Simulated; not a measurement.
# AlGaN2: scans of the energy surface

Aim: for AlGaN2, get the zone-centre phonons and trace the energy along mode 4.

Program: an electronic-structure code. Level of theory: DFT r2SCAN, scalar-relativistic, plane waves, PAW. These are calculated values, not measurements.

### Step 1. The system as given

The structure is trigonal, space group P3m1 (No. 156). The conventional cell has a = 3.143 Å, b = 3.143 Å, c = 5.093 Å, α = 90.00°, β = 90.00°, γ = 120.00°. Al (site symmetry 3m) has 4 N at 1.89 to 1.90 Å in its first shell of neighbours. Ga (site symmetry 3m) is surrounded by 4 N at 1.93 to 1.96 Å. N (site symmetry 3m) has 3 Al at 1.90 Å and 1 Ga at 1.96 Å in its first shell of neighbours. Around N (site symmetry 3m) lie 1 Al at 1.89 Å and 3 Ga at 1.93 Å.

As a file:

```cif
data_structure
_symmetry_space_group_name_H-M 'P3m1'
_symmetry_Int_Tables_number 156
_cell_length_a 3.1434
_cell_length_b 3.1434
_cell_length_c 5.0931
_cell_angle_alpha 90.000
_cell_angle_beta 90.000
_cell_angle_gamma 120.000
_cell_volume 43.58
loop_
_atom_site_label
_atom_site_type_symbol
_atom_site_symmetry_multiplicity
_atom_site_Wyckoff_symbol
_atom_site_fract_x
_atom_site_fract_y
_atom_site_fract_z
_atom_site_occupancy
Al1 Al 1 a 0.00000 0.00000 0.99931 1
Ga1 Ga 1 c 0.66667 0.33333 0.49730 1
N1 N 1 c 0.66667 0.33333 0.11220 1
N2 N 1 a 0.00000 0.00000 0.62758 1
```

It goes back to an entry of the Materials Project, which need not be the stable form.

It is the result of an earlier relaxation at this level (volume 10.90 Å³/atom; gap on the mesh: 3.39 eV).

### Step 2. The reference cell

The reference gives a free energy of -5104.8411 eV, pressure 0.00 GPa, largest force 0.003 eV/Å and gap on the mesh 3.39 eV. It was computed beforehand with the settings of the runs below.

### Step 3. Harmonic modes of this cell

input.yaml

```yaml
crystal:
  lattice:
    - [3.14336409, 0.0, 0.0]
    - [-1.571682045, 2.7222331553, 0.0]
    - [0.0, 0.0, 5.0930501086]
  atoms:
    - { symbol: Al, position: [0.0, 0.0, 0.9993125557] }
    - { symbol: Ga, position: [0.6666666667, 0.3333333333, 0.4973012059] }
    - { symbol: "N", position: [0.6666666667, 0.3333333333, 0.1122040996] }
    - { symbol: "N", position: [0.0, 0.0, 0.6275821488] }
basis:
  ecutwfc: 500
kpoints:
  mp_grid: { grid: [12, 12, 6] }
hamiltonian:
  xc: r2scan
scf:
  occupations: { method: gaussian, width: 0.05 }
output:
  eigenvalues: true
phonons:
  method: fd
  supercell: [1, 1, 1]
  amplitude: 0.02
  eigenvectors: true
  dielectric: false
```

Started as:

```console
dft run input.yaml --threads 2 --pin off --max-ram 5120MiB --backend cpu --events-out ev --progress --plain --runs-dir out
```

Log, cut to the lines that bear on the results:

```text
Warning: RAYON_NUM_THREADS=2 ignored (pool sized by the plan → 2); use --threads N
[...]
Pseudopotentials: kind: paw
Pseudopotential: Al, paw, valence charge 3, recommended cutoff 500 eV (meta_gga), Al.paw
Pseudopotential: Ga, paw, valence charge 13, recommended cutoff 500 eV (meta_gga), Ga.paw
Pseudopotential: N, paw, valence charge 5, recommended cutoff 500 eV (meta_gga), N.paw
Functional definition: r2SCAN
[...]
Crystal: 4 atoms, lattice volume = 43.581 Å³
Basis set: ecut = 500 eV, 1099 PW (Γ), exchange–correlation on 144×144×240 points (216 copies of the dense FFT grid, shifted against one another)
Bands: 17, of which v1, the nominal top of the filled ones, is band 13 counted from 1 (12 counted from 0)
Symmetry: 6 space group operations
k-points: 100 of 864 (time reversal used)
[...]
SCF iter   1: F=—  HF=-5104.741789 eV  |F-HF|=—  |Δ(HF+E_count)|=         —  Δρ=9.91e-3  dr2=2.61e-2  dr2_τ=2.49e-1  ethr=1.77e-3  ⟨swp⟩=5.3  Hψ=8634  notcnv=0
[...]
Symmetry: 2 space group operations
[...]
SCF iter   8: F=-5104.837857 eV  HF=-5104.837857 eV  |F-HF|=0.00e0  |Δ(HF+E_count)|=  1.67e-10  Δρ=2.70e-7  dr2=2.39e-11  dr2_τ=2.67e-13  ethr=1.00e-12  ⟨swp⟩=4.0  Hψ=14511  notcnv=0
[...]
SCF converged after 2 iterations
Free energy (F): -5104.841104 eV
[...]
E sigma→0 (E₀):  -5104.841104 eV
Fermi energy:    10.014344 eV
[...]
--- Forces (eV/Å), atoms counted from 1 ---
  atom   1  Al    -0.00000000     0.00000000     0.00199678
  atom   2  Ga     0.00000000    -0.00000000     0.00252850
  atom   3  N      0.00000000     0.00000000    -0.00279037
  atom   4  N      0.00000000     0.00000000    -0.00174115
[...]
--- Band table (eV; the first three rows and the last of 100) ---
  k-point 0: bands = ["-8.1627", "-6.7977", "-5.2555", "-5.2555", "-4.9606", "-4.9606", "-4.3278", "1.6095", "7.1488", "7.1488", "8.1889", "8.3167", "8.3167", "11.7115", "14.5708", "18.8751", "19.6513"]
[...]
--- Phonons: 8 displaced members + reference (amplitude 0.02 Å, Σ member SCF iterations 60) ---
  symmetry images taken by strict's conditions (phonons.symmetry_images: auto; settled by no image being taken that strict refuses)
  ASR residual: 4.327e-4 → 0.000e0 eV/Å²; symmetrization residual: 3.711e-4 eV/Å²
  largest component of a force at the reference: 2.8e-3 eV/Å
  ASR residual per site (eV/Å²): 2.44e-4 4.33e-4 3.89e-4 1.70e-4
  Γ frequencies (cm⁻¹): 0.00 0.00 0.00 191.37 191.37 425.22 575.99 575.99 605.36 647.08 647.08 720.15
  density of states and harmonic sums: on the 23×23×12 q-mesh, interpolated from the force constants of a 1×1×1 supercell (no non-analytic term)
  largest difference from the sums on the solved wave vectors: F 2.78e-1 eV, S 5.36e-4 and C_V 2.58e-4 eV/K
[...]
```

Run time: 2 min. Hardware: 2 threads of Arm Neoverse V2, shared host; peak memory 0.88 GiB.

Wavenumbers in cm⁻¹, from the file of eigenvectors (i: imaginary; no LO–TO term): 1: 0, 2: 0, 3: 0, 4: 191, 5: 191, 6: 425, 7: 576, 8: 576, 9: 605, 10: 647, 11: 647, 12: 720. Three modes near zero are the rigid translations.

### Step 4. Next: freezing in a mode

Mode 4 of the phonon run on this cell, counted from the lowest, is frozen in: each atom moves by x times its row below, so x is the largest displacement.

```
atom      ux     uy     uz
 Al1   1.000  0.000  0.000
 Ga2  -0.508  0.000  0.000
  N3   0.933  0.000  0.000
  N4  -0.330  0.000  0.000
```

### Step 5. At x = -0.200 Å

input.yaml

```yaml
crystal:
  lattice:
    - [3.14336409, 0.0, 0.0]
    - [-1.571682045, 2.7222331553, 0.0]
    - [0.0, 0.0, 5.0930501086]
  atoms:
    - { symbol: Al, position: [-0.0636261007, 0.0, 0.9993125557] }
    - { symbol: Ga, position: [0.6989977955, 0.3333333333, 0.4973012059] }
    - { symbol: "N", position: [0.6073113412, 0.3333333333, 0.1122040996] }
    - { symbol: "N", position: [0.0209821394, 0.0, 0.6275821488] }
basis:
  ecutwfc: 500
kpoints:
  mp_grid: { grid: [12, 12, 6] }
hamiltonian:
  xc: r2scan
scf:
  occupations: { method: gaussian, width: 0.05 }
output:
  forces: true
  stress: true
  eigenvalues: true
  write_density: true
  write_potential: true
  elf: true
  volumetric_format: npy
```

Started as:

```console
dft run input.yaml --threads 2 --pin off --max-ram 5120MiB --backend cpu --events-out ev --progress --plain --runs-dir out
```

Log:

```text
Warning: RAYON_NUM_THREADS=2 ignored (pool sized by the plan → 2); use --threads N
Engine: dft, aarch64-unknown-linux-gnu
Pseudopotentials: kind: paw
Pseudopotential: Al, paw, valence charge 3, recommended cutoff 500 eV (meta_gga), Al.paw
Pseudopotential: Ga, paw, valence charge 13, recommended cutoff 500 eV (meta_gga), Ga.paw
Pseudopotential: N, paw, valence charge 5, recommended cutoff 500 eV (meta_gga), N.paw
Functional definition: r2SCAN
  parameter k0 = 0.174
  parameter k1 = 0.065
  parameter a1 = 4.9479
  exchange = r2scan_x(k0 = k0, k1 = k1, a1 = a1)
  correlation = r2scan_c
Crystal: 4 atoms, lattice volume = 43.581 Å³
Basis set: ecut = 500 eV, 1099 PW (Γ), exchange–correlation on 96×96×160 points (64 copies of the dense FFT grid, shifted against one another)
Bands: 17, of which v1, the nominal top of the filled ones, is band 13 counted from 1 (12 counted from 0)
Symmetry: 1 space group operations
Space group: P1 (ITA 1), of the structure as read, at distance tolerance 3.5e-5 Å
k-points: 436 of 864 (time reversal used)
Non-local potential: Al, projectors of the file, l = 0: 2, l = 1: 2, l = 2: 1
Non-local potential: Ga, projectors of the file, l = 0: 2, l = 1: 2, l = 2: 3, l = 3: 1
Non-local potential: N, projectors of the file, l = 0: 2, l = 1: 2, l = 2: 1
PAW form: soft (Blöchl's): semilocal exchange-correlation on the pseudo side does not see the compensation charge
PAW frozen core: Al, regenerated for the run's functional (the file was generated under x = pbe(κ = 0.804, μ = 0.2195149727645171), c = pbe(β = 0.06672455060314922))
PAW frozen core: Ga, regenerated for the run's functional (the file was generated under x = pbe(κ = 0.804, μ = 0.2195149727645171), c = pbe(β = 0.06672455060314922))
PAW frozen core: N, regenerated for the run's functional (the file was generated under x = pbe(κ = 0.804, μ = 0.2195149727645171), c = pbe(β = 0.06672455060314922))
PAW one-centre angular grid: Al, 302 points (default); XC on 160 Gauss nodes
PAW one-centre angular grid: Ga, 590 points (default); XC on 160 Gauss nodes
PAW one-centre angular grid: N, 302 points (default); XC on 160 Gauss nodes
Initial density: superposition of atomic densities (neutral atoms: chi_scale 0, normalization atom), corrected by the library's trained network
Initial wavefunctions: pseudopotential atomic-orbital guess
Functional: x = r2scan, c = r2scan; τ floored in thin density (d = 2e-4 eV/Å³)
SCF iter   1: F=—  HF=-5104.582547 eV  |F-HF|=—  |Δ(HF+E_count)|=         —  Δρ=9.89e-3  dr2=2.61e-2  dr2_τ=2.44e-1  ethr=1.77e-3  ⟨swp⟩=5.4  Hψ=37790  notcnv=0
preconditioner: auto → none  [insulator: Δε(μ)=3.113 eV  Ē_g=16.669 eV  σ=0.050 eV  W_gap=1.00  n_scr=10 (ndim 8)  ℏωp=28.7 eV  f_vac=0.000  D(μ)=0.00/eV (n_scr^D=0)  ε∞_Penn≈4.0]
SCF iter   2: F=—  HF=-5104.682445 eV  |F-HF|=—  |Δ(HF+E_count)|=   9.99e-2  Δρ=4.52e-3  dr2=5.56e-3  dr2_τ=2.27e-4  ethr=1.00e-4  ⟨swp⟩=2.1  Hψ=18366  notcnv=0
SCF iter   3: F=—  HF=-5104.682099 eV  |F-HF|=—  |Δ(HF+E_count)|=   3.46e-4  Δρ=2.80e-3  dr2=1.40e-3  dr2_τ=1.13e-4  ethr=2.14e-5  ⟨swp⟩=2.0  Hψ=14196  notcnv=0
SCF iter   4: F=—  HF=-5104.681999 eV  |F-HF|=—  |Δ(HF+E_count)|=   1.00e-4  Δρ=6.29e-4  dr2=1.69e-4  dr2_τ=4.75e-5  ethr=5.37e-6  ⟨swp⟩=3.0  Hψ=13035  notcnv=0
SCF iter   5: F=—  HF=-5104.681976 eV  |F-HF|=—  |Δ(HF+E_count)|=   2.27e-5  Δρ=1.82e-4  dr2=1.43e-5  dr2_τ=1.96e-6  ethr=6.48e-7  ⟨swp⟩=2.0  Hψ=12077  notcnv=0
SCF iter   6: F=—  HF=-5104.681973 eV  |F-HF|=—  |Δ(HF+E_count)|=   3.00e-6  Δρ=5.65e-5  dr2=9.01e-7  dr2_τ=1.42e-7  ethr=5.50e-8  ⟨swp⟩=2.0  Hψ=9827  notcnv=0
SCF iter   7: F=—  HF=-5104.681973 eV  |F-HF|=—  |Δ(HF+E_count)|=   4.43e-8  Δρ=2.46e-5  dr2=1.77e-7  dr2_τ=7.98e-9  ethr=3.47e-9  ⟨swp⟩=2.0  Hψ=10301  notcnv=0
SCF iter   8: F=-5104.681973 eV  HF=-5104.681973 eV  |F-HF|=5.39e-10  |Δ(HF+E_count)|=   2.07e-8  Δρ=3.68e-6  dr2=1.98e-9  dr2_τ=1.15e-10  ethr=3.85e-10  ⟨swp⟩=7.5  Hψ=40950  notcnv=0
SCF 1 converged in 8 iterations: F = -5104.681973 eV  dr2 = 1.98e-9
SCF converged after 8 iterations
Free energy (F): -5104.681973 eV
Harris-Foulkes:  -5104.681973 eV  (|F-HF|=5.39e-10)
Internal energy: -5104.681973 eV  (E = F + TS)
E sigma→0 (E₀):  -5104.681973 eV
Fermi energy:    10.057354 eV
--- Per-component energies (eV) ---
  E_band       = -11.233631
  E_kinetic    = 407.309129
  E_local      = -2557.367424  (includes V_loc(G=0)·N_el)
  E_nonlocal   = 530.616334
  E_hartree    = 1166.167553
  E_xc         = -220.570233
  E_vxc        = -262.730745  (∫ρ·V_xc dr)
  E_paw        = -2739.612848  (= ΣΔE_a)
  E_vpaw       = -475.635948  (= ΣTr[D̂ρ^β])
  E_aug_tail   = -0.000008  (compensation charges beyond the density's cutoff)
  E_vtau       = 14.240953  (kinetic-family band-sum trace: ∫τ·v_τ [+ j·A + Jᵃ·Aᵃ] dr)
  E_ewald      = -1690.452169
  E_core_change = -0.772307  (= ΣΔE_core)
  E_smearing   = -0.000000  (= −TS)
  E_closure    = 0.000000  (closes the sum)
  Σ components = -5104.681973   (vs F -5104.681973, Δ=0.00e0)
--- Forces (eV/Å), atoms counted from 1 ---
  atom   1  Al     0.72482582    -0.07801015    -0.09952131
  atom   2  Ga    -0.95859999     0.09717077    -0.16341598
  atom   3  N      0.36742469     0.03615669     0.12285512
  atom   4  N     -0.13365226    -0.05531562     0.14011928
  max |Σ_I F_I| component: 3.71e-5 eV/Å
--- Stress (GPa, compression-positive) ---
       -1.481524       0.002896       1.133367
        0.002935       0.150705      -0.032908
        1.133361      -0.032863      -0.359878
  P = ⅓ Tr σ = -0.5636 GPa (-5.636 kbar)
--- Band table (eV; the first three rows and the last of 436) ---
  k-point 0: bands = ["-8.1527", "-6.7563", "-5.2810", "-5.2792", "-5.0032", "-4.9859", "-4.3696", "1.6554", "7.1819", "7.2040", "8.1209", "8.2776", "8.4844", "11.6303", "14.5558", "18.5299", "19.1730"]
  k-point 1: bands = ["-8.0659", "-6.8151", "-5.2811", "-5.2790", "-5.0034", "-4.9862", "-4.5313", "2.0693", "7.2050", "7.2461", "7.6082", "8.1139", "8.4168", "12.1872", "14.6034", "18.3675", "19.2341"]
  k-point 2: bands = ["-7.8380", "-6.9916", "-5.2812", "-5.2781", "-5.0037", "-4.9866", "-4.8217", "3.1054", "6.2626", "7.2672", "7.3571", "8.0614", "8.2895", "13.1604", "14.6403", "18.1158", "19.2016"]
  k-point 435: bands = ["-7.0098", "-6.1132", "-5.1971", "-5.1304", "-4.9222", "-4.6209", "-3.7823", "1.6359", "2.5671", "6.1698", "6.4794", "6.5660", "6.8221", "13.7991", "13.9712", "16.5385", "17.9348"]
```

It took 33 s on 2 threads of Arm Neoverse V2, shared host; peak memory 0.76 GiB.

Density in a lattice plane of the grid's cell (edges 3.14 and 5.09 Å, at 0.000 of the third edge), which holds Al and N.

Values in e/Å³, 12 rows by 8 columns:
```
0.11 0.15 0.17 0.15 0.15 0.16 0.12 0.09
0.53 0.41 0.20 0.10 0.08 0.11 0.21 0.40
1.80 1.25 0.45 0.15 0.09 0.14 0.36 1.03
3.58 2.97 0.94 0.28 0.16 0.22 0.63 2.22
3.44 2.92 1.01 0.38 0.29 0.34 0.70 2.20
1.30 1.01 0.51 0.34 0.38 0.40 0.43 0.86
0.28 0.25 0.20 0.21 0.26 0.25 0.21 0.25
0.09 0.09 0.11 0.14 0.17 0.15 0.11 0.10
0.08 0.10 0.16 0.22 0.23 0.18 0.12 0.09
0.11 0.19 0.30 0.41 0.42 0.31 0.20 0.12
0.07 0.21 0.39 0.50 0.51 0.40 0.21 0.07
0.06 0.13 0.28 0.33 0.34 0.30 0.13 0.06
```
Columns run along the first of these edges and rows up along the second, over one cell in 8 and 12 even steps from the bottom left corner. Atoms in the plane (fractional): Al at (0.94, 1.00), N at (0.02, 0.63).

ELF in the same plane.

Values, 12 rows by 8 columns:
```
0.06 0.10 0.16 0.26 0.36 0.29 0.06 0.04
0.84 0.72 0.32 0.08 0.06 0.12 0.40 0.76
0.87 0.85 0.69 0.26 0.06 0.20 0.65 0.85
0.25 0.60 0.80 0.44 0.13 0.27 0.71 0.73
0.25 0.63 0.82 0.37 0.16 0.24 0.71 0.76
0.77 0.78 0.65 0.22 0.20 0.21 0.49 0.79
0.49 0.41 0.24 0.15 0.18 0.18 0.25 0.45
0.08 0.06 0.09 0.17 0.20 0.17 0.12 0.09
0.06 0.13 0.30 0.44 0.46 0.36 0.18 0.08
0.07 0.36 0.63 0.68 0.67 0.61 0.36 0.08
0.01 0.33 0.75 0.76 0.75 0.75 0.32 0.01
0.03 0.06 0.61 0.68 0.71 0.70 0.09 0.04
```
Columns run along the first of these edges and rows up along the second, over one cell in 8 and 12 even steps from the bottom left corner. Atoms in the plane (fractional): Al at (0.94, 1.00), N at (0.02, 0.63).

Both are smooth fields of the valence electrons: close to the nuclei they are not physical.

Outside the cores ELF peaks at 0.90 on the N–Al line, 0.8 Å from N; 0.85 on the N–Ga line, 0.7 Å from N; 0.84 in the shell around N, 0.7 Å from N.

[end of part 1 of 2]
